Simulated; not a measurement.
# C2H7ClOSi: one molecule under many settings, part 2 of 2

Gaussian basis; the settings change from run to run. The steps go on from the part before.

**7. r2SCAN/def2-TZVPP**

Options: multiplicity 3, coordinates scaled by 1.12, D4 dispersion.

Contents of in.yaml:

```yaml
crystal:
  periodic: [false, false, false]
  atoms:
    - {symbol: C, position_ang: [-2.136296, 0.074840, -0.338871]}
    - {symbol: C, position_ang: [-0.650056, -0.019317, 0.454977]}
    - {symbol: O, position_ang: [0.522250, 0.151899, -0.607288]}
    - {symbol: Si, position_ang: [2.283687, -0.136872, -0.249790]}
    - {symbol: Cl, position_ang: [3.060568, 1.336646, 1.343365]}
    - {symbol: H, position_ang: [-2.236675, -0.811594, -1.174882]}
    - {symbol: H, position_ang: [-3.051985, -0.042641, 0.464117]}
    - {symbol: H, position_ang: [-2.251769, 1.152749, -0.903926]}
    - {symbol: H, position_ang: [-0.535770, -1.100737, 1.028734]}
    - {symbol: H, position_ang: [-0.556272, 0.862083, 1.303663]}
    - {symbol: H, position_ang: [2.530351, -1.655866, 0.374334]}
    - {symbol: H, position_ang: [3.108208, 0.127098, -1.656244]}
basis:
  gaussian: {orbitals: def2-TZVPP}
magnetization: {spin_polarized: true, initial_magnetization: 2}
hamiltonian: {xc: {name: r2SCAN}, dispersion: d4}
output: {forces: true}
```

The run is started by

```bash
dft run in.yaml --threads 4 --pin off --events-out ev --progress --plain --max-ram 10444MiB
```

Log, cut to the lines that bear on the results:

```text
Functional definition: r2SCAN
  name "r2SCAN"
  cite "Furness, Kaplan, Ning, Perdew & Sun, J. Phys. Chem. Lett. 11, 8208 (2020) doi:10.1021/acs.jpclett.0c02405"
  cite "Furness, Kaplan, Ning, Perdew & Sun, J. Phys. Chem. Lett. 11, 9248 (2020) doi:10.1021/acs.jpclett.0c03077"
  parent r2scan
[...]
1506 factors; their error is unknown
[...]
mean field -24627.96544074 eV, -905.0610365127 hartree, gradient 1.1e-5 eV, S^2 2.011524; 10 other end points of the search recorded, 0 dependent functions left out
[...]
reference -24627.96545842 eV, -905.0610371623 hartree; 30, 28 occupied and 245, 247 virtual orbitals, 1506 factors
Total energy: -24628.02884449 eV, -905.0633665574 hartree
Atom 0 at    -2.136296     0.074840    -0.338871 Å, force     0.145311     0.059033    -0.252058 eV/Å
Atom 1 at    -0.650056    -0.019317     0.454977 Å, force    -0.627216     0.052301     0.151909 eV/Å
Atom 2 at     0.522250     0.151899    -0.607288 Å, force    -2.207864    -1.299120     1.623831 eV/Å
Atom 3 at     2.283687    -0.136872    -0.249790 Å, force    -0.711578     0.477979    -0.501039 eV/Å
Atom 4 at     3.060568     1.336646     1.343365 Å, force     0.957093     0.779345     1.087314 eV/Å
Atom 5 at    -2.236675    -0.811594    -1.174882 Å, force     0.351819     2.257516     2.187788 eV/Å
Atom 6 at    -3.051985    -0.042641     0.464117 Å, force     2.404078     0.286074    -1.914724 eV/Å
Atom 7 at    -2.251769     1.152749    -0.903926 Å, force     0.380784    -2.762445     1.496611 eV/Å
Atom 8 at    -0.535770    -1.100737     1.028734 Å, force    -0.062158     2.701314    -1.585078 eV/Å
Atom 9 at    -0.556272     0.862083     1.303663 Å, force    -0.030522    -2.142263    -2.269936 eV/Å
Atom 10 at     2.530351    -1.655866     0.374334 Å, force    -0.047274     0.418196    -0.924819 eV/Å
Atom 11 at     3.108208     0.127098    -1.656244 Å, force    -0.552474    -0.827931     0.900201 eV/Å
Dipole moment:    -0.721621    -0.275587     0.004801 e Å
```

Wall time 80 s (4 threads of Arm Neoverse N1, shared host); peak memory 1.1 GiB.

Largest force 3.165 eV/Å, dipole 3.71 D, ⟨S²⟩ 2.012.

**8. LC-wPBE/ANO-RCC-VTZP**

This run has multiplicity 3, high accuracy.

Contents of in.yaml:

```yaml
crystal:
  periodic: [false, false, false]
  atoms:
    - {symbol: C, position_ang: [-1.907407, 0.066821, -0.302563]}
    - {symbol: C, position_ang: [-0.580407, -0.017247, 0.406229]}
    - {symbol: O, position_ang: [0.466295, 0.135624, -0.542221]}
    - {symbol: Si, position_ang: [2.039006, -0.122207, -0.223027]}
    - {symbol: Cl, position_ang: [2.732650, 1.193434, 1.199433]}
    - {symbol: H, position_ang: [-1.997031, -0.724637, -1.049002]}
    - {symbol: H, position_ang: [-2.724987, -0.038072, 0.414390]}
    - {symbol: H, position_ang: [-2.010508, 1.029240, -0.807076]}
    - {symbol: H, position_ang: [-0.478366, -0.982801, 0.918513]}
    - {symbol: H, position_ang: [-0.496672, 0.769717, 1.163985]}
    - {symbol: H, position_ang: [2.259242, -1.478452, 0.334227]}
    - {symbol: H, position_ang: [2.775186, 0.113480, -1.478790]}
basis:
  gaussian: {orbitals: ANO-RCC-VTZP}
magnetization: {spin_polarized: true, initial_magnetization: 2}
hamiltonian: {xc: {name: LC-wPBE}}
accuracy: high
output: {forces: true}
```

Same command.

Log, cut to the lines that bear on the results:

```text
Functional definition: LC-wPBE
  name "LC-wPBE"
  cite "Vydrov & Scuseria, J. Chem. Phys. 125, 234109 (2006) doi:10.1063/1.2409292"
  cite "Heyd & Scuseria, J. Chem. Phys. 120, 7274 (2004) doi:10.1063/1.1668634"
  cite "Ernzerhof & Perdew, J. Chem. Phys. 109, 3313 (1998) doi:10.1063/1.476928"
  cite "Perdew, Burke & Ernzerhof, Phys. Rev. Lett. 77, 3865 (1996) doi:10.1103/PhysRevLett.77.3865"
  parent pbe
[...]
4875 factors; integrals over basis functions are off by at most 3.6e-9 eV
1069 factors; integrals over basis functions are off by at most 1.9e-9 eV
[...]
mean field -24682.23454806 eV, -907.0553894219 hartree, gradient 4.8e-8 eV, S^2 2.011157; 6 other end points of the search recorded, 0 dependent functions left out
[...]
reference -24682.23454806 eV, -907.0553894219 hartree; 30, 28 occupied and 226, 228 virtual orbitals, 4875 factors
[...]
Atom 2 at     0.466295     0.135624    -0.542221 Å, force    -0.992493    -0.462015     0.579004 eV/Å
Atom 3 at     2.039006    -0.122207    -0.223027 Å, force     2.833274     0.943814    -0.751982 eV/Å
Atom 4 at     2.732650     1.193434     1.199433 Å, force    -0.773703     0.328329     0.555401 eV/Å
Atom 5 at    -1.997031    -0.724637    -1.049002 Å, force     0.016555     0.073187     0.075495 eV/Å
Atom 6 at    -2.724987    -0.038072     0.414390 Å, force     0.083086     0.008135    -0.049348 eV/Å
Atom 7 at    -2.010508     1.029240    -0.807076 Å, force    -0.018514    -0.089775     0.047383 eV/Å
Atom 8 at    -0.478366    -0.982801     0.918513 Å, force     0.201620     0.106390    -0.191202 eV/Å
Atom 9 at    -0.496672     0.769717     1.163985 Å, force     0.052778    -0.100644    -0.024316 eV/Å
Atom 10 at     2.259242    -1.478452     0.334227 Å, force    -0.280460    -1.246685     0.216530 eV/Å
Atom 11 at     2.775186     0.113480    -1.478790 Å, force    -0.252583    -0.225746    -0.558331 eV/Å
Dipole moment:    -0.574208    -0.041853     0.166616 e Å
```

It took 7.9 min on 4 threads of Arm Neoverse N1, shared host; peak memory 3.1 GiB.

Largest force 3.080 eV/Å, dipole 2.88 D, ⟨S²⟩ 2.011.

**9. RPA/aug-pcseg-2**

This run has coordinates scaled by 0.96, a grid of angular degree 11, correlated electrons set to outside_noble_gas, the search for lower states set to off.

Contents of in.yaml:

```yaml
crystal:
  periodic: [false, false, false]
  atoms:
    - {symbol: C, position_ang: [-1.831111, 0.064148, -0.290461]}
    - {symbol: C, position_ang: [-0.557191, -0.016558, 0.389980]}
    - {symbol: O, position_ang: [0.447643, 0.130199, -0.520533]}
    - {symbol: Si, position_ang: [1.957446, -0.117319, -0.214106]}
    - {symbol: Cl, position_ang: [2.623344, 1.145696, 1.151456]}
    - {symbol: H, position_ang: [-1.917150, -0.695652, -1.007042]}
    - {symbol: H, position_ang: [-2.615987, -0.036550, 0.397815]}
    - {symbol: H, position_ang: [-1.930088, 0.988071, -0.774793]}
    - {symbol: H, position_ang: [-0.459232, -0.943489, 0.881772]}
    - {symbol: H, position_ang: [-0.476805, 0.738928, 1.117426]}
    - {symbol: H, position_ang: [2.168872, -1.419314, 0.320858]}
    - {symbol: H, position_ang: [2.664178, 0.108941, -1.419638]}
basis:
  gaussian: {orbitals: aug-pcseg-2, final_grid: {core_spheres: 5, valence_spheres: 4, degree: 11}}
hamiltonian: {xc: {name: HF}}
correlation: {method: rpa, electrons: outside_noble_gas}
scf: {lower_state_search: off}
```

Same command.

Log, cut to the lines that bear on the results:

```text
Functional definition: HF
  name "HF"
  cite "Fock, Z. Phys. 61, 126 (1930) doi:10.1007/BF01340294"
  parent pbe
[...]
2432 factors; integrals over basis functions are off by at most 8.6e-4 eV
[...]
mean field -24579.29659826 eV, -903.2724895403 hartree, gradient 1.7e-6 eV, S^2 0.000000; 0 other end points of the search recorded, 0 dependent functions left out
13 core orbitals not correlated: weight in the atoms' cores, before any rotation towards them, 1.000 or more for the frozen orbitals, at most 0.000 for the correlated occupied ones
reference -24579.29659826 eV, -903.2724895403 hartree; 16, 16 occupied and 370, 370 virtual orbitals, 2432 factors
Total energy: -24608.82200620 eV, -904.3575282692 hartree
Checks for a lower state left out: stability, starts, cluster_reference, orbital_swaps, neighbouring_geometries, increment
```

Wall time 25 s (4 threads of Arm Neoverse N1, shared host); peak memory 2.2 GiB.

**10. CAM-B3LYP/6-31G***

Options: multiplicity 3, atoms shaken by 0.08 Å.

Contents of in.yaml:

```yaml
crystal:
  periodic: [false, false, false]
  atoms:
    - {symbol: C, position_ang: [-1.994678, 0.016158, -0.253426]}
    - {symbol: C, position_ang: [-0.470903, -0.023518, 0.410667]}
    - {symbol: O, position_ang: [0.400184, 0.085187, -0.554112]}
    - {symbol: Si, position_ang: [1.883417, -0.070242, -0.228262]}
    - {symbol: Cl, position_ang: [2.622265, 1.277207, 1.179908]}
    - {symbol: H, position_ang: [-1.890268, -0.781768, -0.885124]}
    - {symbol: H, position_ang: [-2.700006, -0.066163, 0.424092]}
    - {symbol: H, position_ang: [-2.080525, 0.965800, -0.754812]}
    - {symbol: H, position_ang: [-0.408338, -1.133356, 0.861330]}
    - {symbol: H, position_ang: [-0.348477, 0.739827, 1.217615]}
    - {symbol: H, position_ang: [2.250982, -1.472577, 0.308133]}
    - {symbol: H, position_ang: [2.791977, 0.106029, -1.452484]}
basis:
  gaussian: {orbitals: "6-31G*"}
magnetization: {spin_polarized: true, initial_magnetization: 2}
hamiltonian: {xc: {name: CAM-B3LYP}}
output: {forces: true}
```

Launched as before.

Log, cut to the lines that bear on the results:

```text
Functional definition: CAM-B3LYP
  name "CAM-B3LYP"
  cite "Yanai, Tew & Handy, Chem. Phys. Lett. 393, 51 (2004) doi:10.1016/j.cplett.2004.06.011"
  cite "Iikura, Tsuneda, Yanai & Hirao, J. Chem. Phys. 115, 3540 (2001) doi:10.1063/1.1383587"
  cite "Becke, Phys. Rev. A 38, 3098 (1988) doi:10.1103/PhysRevA.38.3098"
  cite "Lee, Yang & Parr, Phys. Rev. B 37, 785 (1988) doi:10.1103/PhysRevB.37.785"
  cite "Vosko, Wilk & Nusair, Can. J. Phys. 58, 1200 (1980) doi:10.1139/p80-159"
[...]
  # Exact exchange under (alpha + beta erf(omega r))/r, Becke's under what is left of 1/r.
[...]
968 factors; integrals over basis functions are off by at most 7.7e-4 eV
330 factors; integrals over basis functions are off by at most 5.4e-6 eV
[...]
mean field -24625.99628981 eV, -904.9886715506 hartree, gradient 2.3e-6 eV, S^2 2.007036; 6 other end points of the search recorded, 0 dependent functions left out
[...]
Atom 2 at     0.400184     0.085187    -0.554112 Å, force    -2.606350     0.348444    -4.781446 eV/Å
Atom 3 at     1.883417    -0.070242    -0.228262 Å, force     4.643753    -2.408027    -1.380820 eV/Å
Atom 4 at     2.622265     1.277207     1.179908 Å, force     2.275644     3.528890     3.509474 eV/Å
Atom 5 at    -1.890268    -0.781768    -0.885124 Å, force    -0.569002    -2.024649    -2.089507 eV/Å
Atom 6 at    -2.700006    -0.066163     0.424092 Å, force    -3.693161    -0.733960     3.605709 eV/Å
Atom 7 at    -2.080525     0.965800    -0.754812 Å, force    -0.134246     0.302073    -0.547837 eV/Å
Atom 8 at    -0.408338    -1.133356     0.861330 Å, force    -0.188571     2.286407    -0.332387 eV/Å
Atom 9 at    -0.348477     0.739827     1.217615 Å, force    -0.012511    -0.515195    -0.361264 eV/Å
Atom 10 at     2.250982    -1.472577     0.308133 Å, force     0.067983    -0.490139    -0.681698 eV/Å
Atom 11 at     2.791977     0.106029    -1.452484 Å, force    -0.379535    -0.443708     0.143820 eV/Å
Dipole moment:    -0.133006    -0.095396     0.071281 e Å
```

It took 16 s on 4 threads of Arm Neoverse N1, shared host.

Largest force 7.167 eV/Å, dipole 0.86 D, ⟨S²⟩ 2.007.

**11. All runs side by side**

| level | charge | multiplicity | geometry | functions | energy (eV) | time |
| --- | --- | --- | --- | --- | --- | --- |
| wB97/aug-cc-pVTZ | 0 | 1 | relaxed | 399 | -24639.504 | 10 s |
| BLYP/STO-3G | 0 | 1 | relaxed | 40 | -24350.912 | 0.65 s |
| revPBE0/def2-SVP | 0 | 1 | scaled | 113 | -24619.868 | 1.9 s |
| RPA/ANO-RCC-VTZP | 1 | 2 | relaxed | 256 | -24659.054 | 73 s |
| SPW92/cc-pVDZ | 1 | 2 | relaxed | 113 | -24519.731 | 14 s |
| r2SCAN/def2-TZVPP | 0 | 3 | scaled | 275 | -24628.029 | 80 s |
| LC-wPBE/ANO-RCC-VTZP | 0 | 3 | relaxed | 256 | -24682.235 | 7.9 min |
| RPA/aug-pcseg-2 | 0 | 1 | scaled | 399 | -24608.822 | 25 s |
| CAM-B3LYP/6-31G* | 0 | 3 | shaken | 97 | -24625.996 | 16 s |

**12. Results**

The summary covers parts 1 to 2.

| quantity | value |
| --- | --- |
| runs | 9 |
| quickest | BLYP/STO-3G, 0.65 s |
| slowest | LC-wPBE/ANO-RCC-VTZP, 7.9 min |
| spread of total energies, same state and geometry | 288.6 eV |

In words: Run time spans a factor of 725, from BLYP/STO-3G to LC-wPBE/ANO-RCC-VTZP. The jobs differ in tasks and options as well as level. The totals spread over 289 eV; they can't be compared across methods or bases. At the PBE0-D4/def2-TZVP geometry and in the same state, the sound runs without point charges leave forces up to 3.03 eV/Å (BLYP/STO-3G).
